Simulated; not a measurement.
# TaN: a Ta vacancy, part 2 of 3

Aim: put a Ta vacancy into a supercell of TaN, relax it, and see where its spin, its levels and any extra charge sit.

DFT PBE, scalar-relativistic, plane waves, PAW.

**4. The neutral defect**

Input file input.yaml:

```yaml
crystal:
  lattice:
    - [0.0, 6.537, 6.537]
    - [6.537, 0.0, 6.537]
    - [6.537, 6.537, 0.0]
  atoms:
    - { symbol: Ta, position: [0.1686456444, 0.1544692355, 0.5003926353] }
    - { symbol: Ta, position: [0.154945635, 0.1683452385, 0.8436812185] }
    - { symbol: Ta, position: [0.1757488181, 0.4917701401, 0.172062335] }
    - { symbol: Ta, position: [0.1730364433, 0.5131344649, 0.4732813415] }
    - { symbol: Ta, position: [0.1561348359, 0.4939781156, 0.8443071419] }
    - { symbol: Ta, position: [0.1617677845, 0.8342221481, 0.1806939238] }
    - { symbol: Ta, position: [0.1635024408, 0.8482111824, 0.4953332565] }
    - { symbol: Ta, position: [0.1772083855, 0.8442464155, 0.8116994467] }
    - { symbol: Ta, position: [0.4936726958, 0.1557895621, 0.1722702587] }
    - { symbol: Ta, position: [0.512856932, 0.1736122765, 0.5063809661] }
    - { symbol: Ta, position: [0.4912356053, 0.1755120992, 0.8276502965] }
    - { symbol: Ta, position: [0.4775936291, 0.5061267766, 0.1748638393] }
    - { symbol: Ta, position: [0.5062850188, 0.4768631223, 0.5076541203] }
    - { symbol: Ta, position: [0.5036310557, 0.5040786582, 0.8298424623] }
    - { symbol: Ta, position: [0.5090910314, 0.8387398345, 0.1618128394] }
    - { symbol: Ta, position: [0.4871308289, 0.8352963084, 0.5051445428] }
    - { symbol: Ta, position: [0.4964779139, 0.8242072297, 0.8274609027] }
    - { symbol: Ta, position: [0.8482908913, 0.163617432, 0.1599057468] }
    - { symbol: Ta, position: [0.8336961826, 0.1624183631, 0.4896343498] }
    - { symbol: Ta, position: [0.8440731397, 0.177985945, 0.8322931696] }
    - { symbol: Ta, position: [0.8389205141, 0.5093793924, 0.1567247237] }
    - { symbol: Ta, position: [0.8250167712, 0.4958947472, 0.5184187795] }
    - { symbol: Ta, position: [0.8356752879, 0.487066546, 0.8386344173] }
    - { symbol: Ta, position: [0.8215071323, 0.8288772726, 0.1624944297] }
    - { symbol: Ta, position: [0.8454766779, 0.8457663215, 0.4874908671] }
    - { symbol: Ta, position: [0.8293211304, 0.8215287512, 0.8531764476] }
    - { symbol: "N", position: [0.0036735661, -0.0194102994, 0.006052966] }
    - { symbol: "N", position: [0.0162470942, 0.016265629, 0.3173205149], spin: 0.2 }
    - { symbol: "N", position: [-0.0201793628, 0.0046383198, 0.6755249621] }
    - { symbol: "N", position: [0.0051469296, 0.3274671174, 0.0124850447], spin: 0.2 }
    - { symbol: "N", position: [-0.0086084721, 0.342193412, 0.3403434925], spin: 0.2 }
    - { symbol: "N", position: [0.019890751, 0.3400117084, 0.6488826919] }
    - { symbol: "N", position: [0.0196337312, 0.6693373191, -0.0038759106] }
    - { symbol: "N", position: [-0.0161537616, 0.6710498572, 0.329349587] }
    - { symbol: "N", position: [1.21238e-05, 0.6641168742, 0.665595695] }
    - { symbol: "N", position: [0.3422409712, -0.0089939162, -0.0070345302], spin: 0.2 }
    - { symbol: "N", position: [0.3269251558, 0.0052535882, 0.3217123944], spin: 0.2 }
    - { symbol: "N", position: [0.3404693612, 0.0191267765, 0.6586847287] }
    - { symbol: "N", position: [0.3337089588, 0.3340159143, -0.0005883179], spin: 0.2 }
    - { symbol: "N", position: [0.3417096096, 0.3100301063, 0.3454886371] }
    - { symbol: "N", position: [0.3099386351, 0.3417980185, 0.6690295609] }
    - { symbol: "N", position: [0.3202309639, 0.6751159366, -0.0024146265] }
    - { symbol: "N", position: [0.3443042856, 0.6754254389, 0.338167684] }
    - { symbol: "N", position: [0.3326592399, 0.6517979064, 0.6661972718] }
    - { symbol: "N", position: [0.6694956103, 0.0195230541, -0.0185911074] }
    - { symbol: "N", position: [0.6638858755, 7.49073e-05, 0.3365229828] }
    - { symbol: "N", position: [0.6705465301, -0.0157476751, 0.6821017051] }
    - { symbol: "N", position: [0.6523979786, 0.331885548, 0.0157810034] }
    - { symbol: "N", position: [0.6756288316, 0.344667172, 0.3079942839] }
    - { symbol: "N", position: [0.6739071792, 0.321265532, 0.6737919021] }
    - { symbol: "N", position: [0.6548100469, 0.6605557479, 0.0021959535] }
    - { symbol: "N", position: [0.6604326555, 0.6542640881, 0.3493825223] }
    - { symbol: "N", position: [0.6762133502, 0.6760026174, 0.6570083603] }
magnetization:
  spin_polarized: true
basis:
  ecutwfc: 420
  fft_grid_basis: typed
kpoints:
  mp_grid: { grid: [2, 2, 2] }
hamiltonian:
  xc: pbe
  pseudopotentials: { kind: paw }
scf:
  occupations: { method: gaussian, width: 0.05 }
output:
  forces: true
  stress: false
  eigenvalues: true
  bader: true
  write_density: true
  volumetric_format: npy
  populations: true
```

Run with:

```sh
dft run input.yaml --threads 8 --pin off --max-ram 16384MiB --backend cpu --events-out ev --progress --plain --runs-dir out
```

Log:

```text
Warning: RAYON_NUM_THREADS=8 ignored (pool sized by the plan → 8); use --threads N
Engine: dft, aarch64-unknown-linux-gnu
Pseudopotentials: kind: paw
Pseudopotential: Ta, paw, valence charge 13, recommended cutoff 420 eV (normal), Ta.paw
Pseudopotential: N, paw, valence charge 5, recommended cutoff 420 eV (normal), N.paw
Functional definition: PBE
  parameter kappa = 0.804
  parameter beta = 0.06672455060314922
  exchange = pbe_x(kappa = kappa, mu = beta*pi^2/3)
  correlation = pbe_c(beta = beta)
Crystal: 53 atoms, lattice volume = 558.683 Å³
Basis set: ecut = 420 eV, 10969 PW (Γ), exchange–correlation on 128×128×128 points (8 copies of the dense FFT grid, shifted against one another)
Bands: 291, of which v1, the nominal top of the filled ones, is band 237 counted from 1 (236 counted from 0)
Symmetry: 1 space group operations
Space group: P1 (ITA 1), of the structure as read, at distance tolerance 8.2e-5 Å
Magnetic group: BNS 1.1 (UNI 1), of the structure as read, at distance tolerance 8.2e-5 Å
k-points: 8
Non-local potential: Ta, projectors of the file, l = 0: 3, l = 1: 2, l = 2: 2, l = 3: 1
Non-local potential: N, projectors of the file, l = 0: 2, l = 1: 2, l = 2: 1
PAW form: soft (Blöchl's): semilocal exchange-correlation on the pseudo side does not see the compensation charge
PAW one-centre angular grid: Ta, 590 points (default); XC on 64 Gauss nodes
PAW one-centre angular grid: N, 110 points (default); XC on 64 Gauss nodes
Initial density: superposition of atomic densities (chi_scale 0.1, normalization cell, long waves kept (reshape's long-wave potential 0.14 eV rms))
Starting moments: Σ|m| = 1.2 μB on 6 of 53 sites
Initial wavefunctions: pseudopotential atomic-orbital guess
Functional: x = pbe(κ = 0.804, μ = 0.2195149727645171), c = pbe(β = 0.06672455060314922)
SCF iter   1: F=—  HF=-268641.182608 eV  |F-HF|=—  |Δ(HF+E_count)|=         —  Δρ=3.32e-2 (↑3.32e-2 ↓3.13e-2)  dr2=4.78e1  dr2_m=1.02e-1  M=0.037 μB ∫|m|=0.177 μB  β_m=0.30  ethr=3.10e-3  ⟨swp⟩=6.6  Hψ=17771  notcnv=0  defer=226
Mixer restart at iter 1: flushing history
preconditioner: auto → Kerker (q_TF=auto, 2.654 Å⁻¹)  [metal: Δε(μ)=0.022 eV  Ē_g=9.989 eV  σ=0.050 eV  W_gap=0.24  n_scr=168 (ndim 8)  ℏωp=25.6 eV  f_vac=0.000  D(μ)=19.60/eV (n_scr^D=168)]
spin=Collinear: Kerker preconditioning applied to the charge; magnetization (m = ρ↑ − ρ↓) channel mixes plain (no charge-response kernel on spin).
SCF iter   2: F=—  HF=-268642.219454 eV  |F-HF|=—  |Δ(HF+E_count)|=    1.04e0  Δρ=2.11e-2 (↑2.11e-2 ↓2.06e-2)  dr2=1.99e1  dr2_m=5.39e-2  M=0.028 μB ∫|m|=0.142 μB  β_m=0.53  ethr=3.10e-3  ⟨swp⟩=2.0  Hψ=6832  notcnv=0  defer=740
[... 8 lines left out ...]
SCF iter  11: F=—  HF=-268652.974346 eV  |F-HF|=—  |Δ(HF+E_count)|=   1.35e-6  Δρ=5.97e-6 (↑5.97e-6 ↓5.84e-6)  dr2=9.74e-7  dr2_m=2.00e-10  M=0.000 μB ∫|m|=0.000 μB  β_m=0.95  ethr=2.58e-9  ⟨swp⟩=2.0  Hψ=6773  notcnv=0  defer=756
SCF iter  12: F=—  HF=-268652.974346 eV  |F-HF|=—  |Δ(HF+E_count)|=   1.77e-7  Δρ=2.20e-6 (↑2.15e-6 ↓2.20e-6)  dr2=1.55e-7  dr2_m=4.44e-11  M=0.000 μB ∫|m|=0.000 μB  β_m=0.95  ethr=2.06e-10  ⟨swp⟩=2.1  Hψ=6786  notcnv=0  defer=756
SCF iter  13: F=-268652.974346 eV  HF=-268652.974346 eV  |F-HF|=1.17e-8  |Δ(HF+E_count)|=   2.39e-9  Δρ=8.00e-7 (↑8.00e-7 ↓8.00e-7)  dr2=2.16e-8  dr2_m=2.02e-12  M=0.000 μB ∫|m|=0.000 μB  ethr=2.11e-11  ⟨swp⟩=13.4  Hψ=24866  notcnv=0
SCF 1 converged in 13 iterations: F = -268652.974346 eV  dr2 = 2.16e-8
WARN: the starting moments were not kept: the SCF closed with an absolute magnetisation of 4.0e-6 μB, where they sum to 1.2 μB in size (6 sites). That is at most 0.1 of that sum. Measured as dr2_m measures the in/out step, that magnetisation stands 5.5e-13 eV from none, at or under the dr2_threshold of 1.0e-7 eV: it is no larger than a step whose dr2_m would equal this threshold. The system may hold no moment; this SCF shows only that its start led to no more than that. To try another start: raise the starting moments (crystal.atoms[].spin, magnetization.per_species, magnetization.initial_magnetization, or on a non-collinear deck that types none of these the spinor_matrix: blocks that start its atoms; where the total moment is fixed, keep their sum and leave initial_magnetization as it is; typed ones take the place of any that the run laid by itself, positive ones on a crystal's lanthanoids without a Hubbard term where scf.initial_density.shell_occupations: [] is typed) or, if the notice of its spin-set hold's release reads "site moments contracting" or "site moments show no strong build", lengthen the hold (scf.mixing.spin_hold: { on: { confirm: 4 } }). Each may lead to a state that holds a moment. A second SCF, from the converged charge density, with the starting moments and any scf.initial_density.shell_occupations laid on it anew, would have followed, and was not run: the deck does not ask for one (magnetization.retry_lost_moments is false, the default). To let it run, set magnetization.retry_lost_moments: true and run the deck again, where that key's refused combinations let it; where memory then withholds it, that run's warning says so.
SCF converged after 13 iterations
Magnetization: 0.0000 μB (236.5000 up, 236.5000 down)
Absolute magnetization: 0.0000 μB (∫|ρ↑−ρ↓|, with the PAW one-centre terms)
Spin contamination: 0.0000 ħ² per cell (⟨S²⟩ above its minimum at these occupations)
Per-site moments (μB) at R_I (Å): [(-4.4770326611823824e-8, 0.8862221018323124), (-3.212195036567204e-8, 0.886096263074611), (-5.3349901692647054e-8, 0.8880066637473235), (1.9651848802329087e-8, 0.8818935811706629), (-1.968424336260706e-8, 0.8574054493540922), (-4.639342338723325e-8, 0.8652555008180851), (-2.2066206970068222e-8, 0.8657306182287263), (1.6418738641323997e-8, 0.8908420818049706), (-7.889463961093364e-9, 0.8568356827634357), (-7.15576588967888e-9, 0.8830990903088131), (-5.517989657956871e-8, 0.8892723531925129), (1.3436947943576607e-8, 0.8957212670172082), (4.247831216787971e-8, 0.8955808377083737), (-3.466623470779588e-8, 0.9054937896065215), (-2.2342807344624922e-8, 0.8832320641656494), (-2.1382152706450076e-8, 0.9096394837035675), (-3.956322787248424e-9, 0.8638219912297739), (-4.319636761813564e-9, 0.8662946604595031), (-4.21266543361555e-8, 0.8647803479542584), (3.7296260669069984e-8, 0.8901625328430629), (-3.155261952598094e-8, 0.8824831428935898), (-1.4708396663018594e-8, 0.8639465989175947), (-2.0945536245248036e-8, 0.9102757806435084), (6.085432390434327e-9, 0.888093510045781), (-3.284348137237261e-8, 0.8998063011343113), (1.0078760839449633e-8, 0.8897627891862903), (-7.009285026509277e-10, 0.8991039857537685), (2.1645344271036244e-7, 0.8647803479542584), (4.416248425560181e-9, 0.8977082667664854), (1.876933774089113e-7, 0.8574054493540922), (2.530715147190861e-7, 0.8958480310764393), (-1.3407143196868588e-9, 0.8818935811706629), (9.547805717692458e-9, 0.8890925900397417), (-1.3834679510328432e-8, 0.888093510045781), (-2.0151437799503573e-8, 0.8999942634677623), (2.6252473511589785e-7, 0.8972149472349898), (1.8740200695555144e-7, 0.8568356827634357), (-9.381573667032987e-9, 0.8830990903088131), (2.3412730839000695e-7, 0.8913949490542991), (2.780257271107044e-9, 0.8848765912607195), (-1.3215025496018524e-9, 0.8849011208442842), (2.2079723288644705e-9, 0.8792650906298679), (1.013870702446744e-8, 0.8859766503691302), (-1.507780741840097e-8, 0.9001536003961466), (2.2142195049943102e-9, 0.8894548170496155), (-1.1310277630833605e-8, 0.8998063011343113), (-9.227971514976677e-9, 0.8897916194278876), (-1.645428467063518e-8, 0.899812989372434), (1.2979233666372718e-8, 0.8858024964156906), (-3.4857187694196012e-9, 0.8799672870559224), (-8.845938007610572e-9, 0.8957212670172082), (-1.0647507601385351e-8, 0.8955808377083737), (-1.4398380493542123e-8, 0.8638219912297739)]
Free energy (F): -268652.974346 eV
Harris-Foulkes:  -268652.974346 eV  (|F-HF|=1.17e-8)
Internal energy: -268652.955391 eV  (E = F + TS)
E sigma→0 (E₀):  -268652.964869 eV
Entropy (-TS):   -0.018955 eV (-0.358 meV/atom)
Fermi energy:    21.201693 eV
--- Per-component energies (eV) ---
  E_band       = -1173.778002
  E_kinetic    = 13192.227942
  E_local      = -16165.914490  (includes V_loc(G=0)·N_el)
  E_nonlocal   = 1615.611057
  E_hartree    = 5551.891363
  E_xc         = -7355.476100
  E_vxc        = -7440.781429  (∫ρ·V_xc dr)
  E_paw        = -221766.935339  (= ΣΔE_a)
  E_vpaw       = -3478.707631  (= ΣTr[D̂ρ^β])
  E_aug_tail   = 0.006400  (compensation charges beyond the density's cutoff)
  E_ewald      = -43724.366223
  E_smearing   = -0.018955  (= −TS)
  E_closure    = 0.000000  (closes the sum)
  Σ components = -268652.974346   (vs F -268652.974346, Δ=0.00e0)
--- Forces (eV/Å), atoms counted from 1 ---
  atom   1  Ta    -0.00926663    -0.01111779    -0.00951387
  atom   2  Ta     0.01212659    -0.00424364    -0.00103065
  atom   3  Ta    -0.01189426     0.01257114    -0.03669515
  atom   4  Ta     0.01417748    -0.01379148     0.00430974
  atom   5  Ta    -0.01832799     0.03161701     0.01518571
  atom   6  Ta     0.02164389     0.00160559     0.01186819
  atom   7  Ta     0.01724310     0.00275944     0.00090585
  atom   8  Ta    -0.01481472    -0.02111023     0.00974518
  atom   9  Ta     0.01640702    -0.04091751     0.02508349
  atom  10  Ta    -0.00678884     0.03455590    -0.00492711
  atom  11  Ta     0.00486338    -0.01420796    -0.02213105
  atom  12  Ta     0.00457732    -0.01002069    -0.01913601
  atom  13  Ta     0.02036289    -0.00607487     0.00426731
  atom  14  Ta    -0.00755178    -0.00339528     0.00896057
  atom  15  Ta     0.00772907    -0.01665001     0.00945436
  atom  16  Ta     0.00520266    -0.00751802     0.00423478
  atom  17  Ta     0.03525884    -0.02082098     0.00063581
  atom  18  Ta    -0.04672280    -0.00213334     0.00214566
  atom  19  Ta    -0.02750903    -0.00571427    -0.00633890
  atom  20  Ta     0.02178040     0.02638250     0.00427366
  atom  21  Ta     0.01060921     0.01109376     0.00518249
  atom  22  Ta    -0.02382551     0.01500564     0.01787500
  atom  23  Ta     0.00430112    -0.01318227    -0.02072709
  atom  24  Ta    -0.00389008    -0.00458982    -0.01815251
  atom  25  Ta     0.00431717    -0.00192839     0.01243010
  atom  26  Ta     0.01887658    -0.00682290    -0.02161004
  atom  27  N      0.00728300     0.01958760    -0.00136916
  atom  28  N      0.00001881     0.00126677    -0.01686164
  atom  29  N     -0.00761828    -0.00324463    -0.00084997
  atom  30  N     -0.00427177     0.01387425    -0.00492753
  atom  31  N     -0.00049181     0.00344294    -0.01453230
  atom  32  N     -0.01029580    -0.00620357     0.00490481
  atom  33  N     -0.00815060     0.01129737     0.00146026
  atom  34  N      0.00492796     0.00664514     0.01017820
  atom  35  N      0.00702037    -0.00219615    -0.01661244
  atom  36  N      0.00085854    -0.00754339    -0.00424528
  atom  37  N     -0.00624630     0.00335049     0.00060314
  atom  38  N     -0.01100575    -0.00582715    -0.00567905
  atom  39  N      0.00582274     0.01513849     0.00250796
  atom  40  N      0.00675479    -0.00269805    -0.01970372
  atom  41  N     -0.00693595     0.00904323    -0.02350084
  atom  42  N      0.00186709     0.00926522     0.03613752
  atom  43  N     -0.00179345    -0.00026458     0.01435577
  atom  44  N     -0.00081772    -0.01106354     0.02104279
  atom  45  N      0.00760063    -0.00406689    -0.00033531
  atom  46  N     -0.01273598     0.00084845    -0.00788352
  atom  47  N     -0.00630612     0.00281917     0.00929319
  atom  48  N     -0.00052759     0.01573119     0.01223137
  atom  49  N      0.00517730     0.00596435     0.01138571
  atom  50  N     -0.01748311    -0.00846181     0.02950559
  atom  51  N     -0.00800391    -0.00249886    -0.00044648
  atom  52  N      0.00504932     0.00659139     0.00839341
  atom  53  N      0.00141799    -0.00215036    -0.02143361
  max |Σ_I F_I| component: 8.56e-5 eV/Å
--- Band table (eV; the first three rows and the last of 16) ---
[... 4 lines left out ...]
--- Löwdin populations: 53 sites ---
  site symbol       q [e]    m [muB]
     0     Ta     12.1541    -0.0000
     1     Ta     12.1531    -0.0000
     2     Ta     12.1329    -0.0000
     3     Ta     12.2359     0.0000
     4     Ta     12.0693    -0.0000
     5     Ta     12.1900    -0.0000
     6     Ta     12.1633    -0.0000
     7     Ta     12.2328     0.0000
     8     Ta     12.0677    -0.0000
     9     Ta     12.2359    -0.0000
    10     Ta     12.1330    -0.0000
    11     Ta     12.2207     0.0000
    12     Ta     12.2174     0.0000
    13     Ta     12.2803    -0.0000
    14     Ta     12.1824    -0.0000
    15     Ta     12.2922    -0.0000
    16     Ta     12.0985    -0.0000
    17     Ta     12.1633    -0.0000
    18     Ta     12.1899    -0.0000
    19     Ta     12.2287     0.0000
    20     Ta     12.1811    -0.0000
    21     Ta     12.1016    -0.0000
    22     Ta     12.2928    -0.0000
    23     Ta     12.2113     0.0000
    24     Ta     12.2243    -0.0000
    25     Ta     12.2132     0.0000
    26      N      5.7197     0.0000
    27      N      5.6121     0.0000
    28      N      5.7173     0.0000
    29      N      5.6368     0.0000
    30      N      5.7675     0.0000
    31      N      5.6945    -0.0000
    32      N      5.6966     0.0000
    33      N      5.7195    -0.0000
    34      N      5.7658    -0.0000
    35      N      5.7660     0.0000
    36      N      5.6358     0.0000
    37      N      5.6965    -0.0000
    38      N      5.7251     0.0000
    39      N      5.6979     0.0000
    40      N      5.6979     0.0000
    41      N      5.6940     0.0000
    42      N      5.7091     0.0000
    43      N      5.7344    -0.0000
    44      N      5.6979     0.0000
    45      N      5.7661    -0.0000
    46      N      5.7217    -0.0000
    47      N      5.7347    -0.0000
    48      N      5.7066     0.0000
    49      N      5.6952    -0.0000
    50      N      5.7249    -0.0000
    51      N      5.7257    -0.0000
    52      N      5.7034    -0.0000
  spilling = 0.004168 (of n_electrons = 473.000000)
--- Bader charges: 53 sites ---
  site symbol  charge [e]  shift [e]    m [muB]
     0     Ta      1.8845     0.0005     0.0000
     1     Ta      1.8883     0.0005     0.0000
     2     Ta      1.9174     0.0006     0.0000
     3     Ta      1.7251     0.0007     0.0000
     4     Ta      2.0623     0.0005     0.0000
     5     Ta      1.8223     0.0009     0.0000
     6     Ta      1.9050     0.0003     0.0000
     7     Ta      1.7470     0.0008     0.0000
     8     Ta      2.0637     0.0005     0.0000
     9     Ta      1.7245     0.0008     0.0000
    10     Ta      1.9180     0.0006     0.0000
    11     Ta      1.7876     0.0006     0.0000
    12     Ta      1.7914     0.0005     0.0000
    13     Ta      1.7159     0.0016     0.0000
    14     Ta      1.8371     0.0009     0.0000
    15     Ta      1.6656     0.0019     0.0000
    16     Ta      2.0124     0.0006     0.0000
    17     Ta      1.9049     0.0003     0.0000
    18     Ta      1.8221     0.0009     0.0000
    19     Ta      1.7558     0.0008     0.0000
    20     Ta      1.8397     0.0008     0.0000
    21     Ta      2.0074     0.0006     0.0000
    22     Ta      1.6645     0.0019     0.0000
    23     Ta      1.7900     0.0007     0.0000
    24     Ta      1.7734     0.0011     0.0000
    25     Ta      1.7884     0.0007     0.0000
    26      N     -1.8052     0.0010     0.0000
    27      N     -1.6685     0.0011     0.0000
    28      N     -1.8057     0.0009     0.0000
    29      N     -1.6723     0.0009     0.0000
    30      N     -1.6935     0.0007     0.0000
    31      N     -1.7964     0.0005     0.0000
    32      N     -1.7975     0.0005     0.0000
    33      N     -1.7889     0.0009     0.0000
    34      N     -1.7954     0.0018     0.0000
    35      N     -1.6942     0.0007     0.0000
    36      N     -1.6710     0.0009     0.0000
    37      N     -1.7952     0.0005     0.0000
    38      N     -1.6922     0.0002     0.0000
    39      N     -1.7867     0.0004     0.0000
    40      N     -1.7858     0.0005     0.0000
    41      N     -1.8070     0.0004     0.0000
    42      N     -1.7900     0.0006     0.0000
    43      N     -1.7993     0.0013     0.0000
    44      N     -1.7966     0.0006     0.0000
    45      N     -1.7947     0.0018     0.0000
    46      N     -1.7882     0.0010     0.0000
    47      N     -1.7998     0.0013     0.0000
    48      N     -1.7900     0.0006     0.0000
    49      N     -1.8068     0.0004     0.0000
    50      N     -1.7963     0.0010     0.0000
    51      N     -1.7951     0.0010     0.0000
    52      N     -1.8019     0.0006     0.0000
  estimated error of the sums over rays = 6.1e-4 e
```

Wall time 4.4 min (8 threads of Arm Neoverse N1, shared host); peak memory 6.1 GiB.

Density of the defect cell less that of the perfect one in a lattice plane of the grid's cell (edges 9.24 and 9.24 Å, at 0.162 of the third edge), which holds Ta.

Values in e/Å³, 12 rows by 12 columns:
```
 0.05  0.84  0.30 -0.04 -0.03 -0.02 -0.44  0.01  0.02 -0.60  0.56  0.10
 0.07  0.37  0.14 -0.47  0.00  0.45  0.21 -0.52 -0.02 -0.89  0.41  1.08
 0.05  0.01 -0.42 -0.73 -0.05  0.02  0.41 -0.21 -0.02 -0.04 -0.68  0.18
 0.00 -0.01 -0.02  0.00 -0.01  0.01  0.08  0.01 -0.03 -0.04 -0.03  0.00
-0.01 -0.06 -0.35 -0.01  0.02 -0.44  1.08  0.19  0.01 -0.38 -0.77 -0.05
-0.02  0.26 -0.01 -0.31 -0.02 -1.02  0.85  1.35  0.11  0.54  0.11 -0.48
-0.04 -0.03  0.25  0.03  0.04 -0.02 -0.94 -0.04  0.06  0.07  0.85  0.34
-0.07 -0.19 -0.11 -0.01  0.03  0.04 -0.03 -0.05 -0.03 -0.02  0.03  0.06
-0.07 -1.82 -2.03 -0.15  0.02  0.42 -0.27 -0.05 -0.06 -0.74 -0.15  0.04
-0.04 -1.75 -3.60 -2.03 -0.09  0.55  0.05 -0.61 -0.04 -0.63  0.15  0.69
 0.06 -0.14 -1.77 -1.84 -0.18 -0.01  0.17 -0.42 -0.04 -0.03  0.01  0.80
 0.07  0.04 -0.10 -0.18 -0.12 -0.04  0.00  0.02 -0.02 -0.02  0.02  0.03
```
Columns run along the first of these edges and rows up along the second, over one cell in 12 and 12 even steps from the bottom left corner. Atoms in the plane (fractional): Ta at (0.17, 0.50), Ta at (0.15, 0.84), Ta at (0.49, 0.17), Ta at (0.51, 0.51), Ta at (0.49, 0.83), Ta at (0.85, 0.16), Ta at (0.83, 0.49), Ta at (0.84, 0.83).

[end of part 2 of 3]
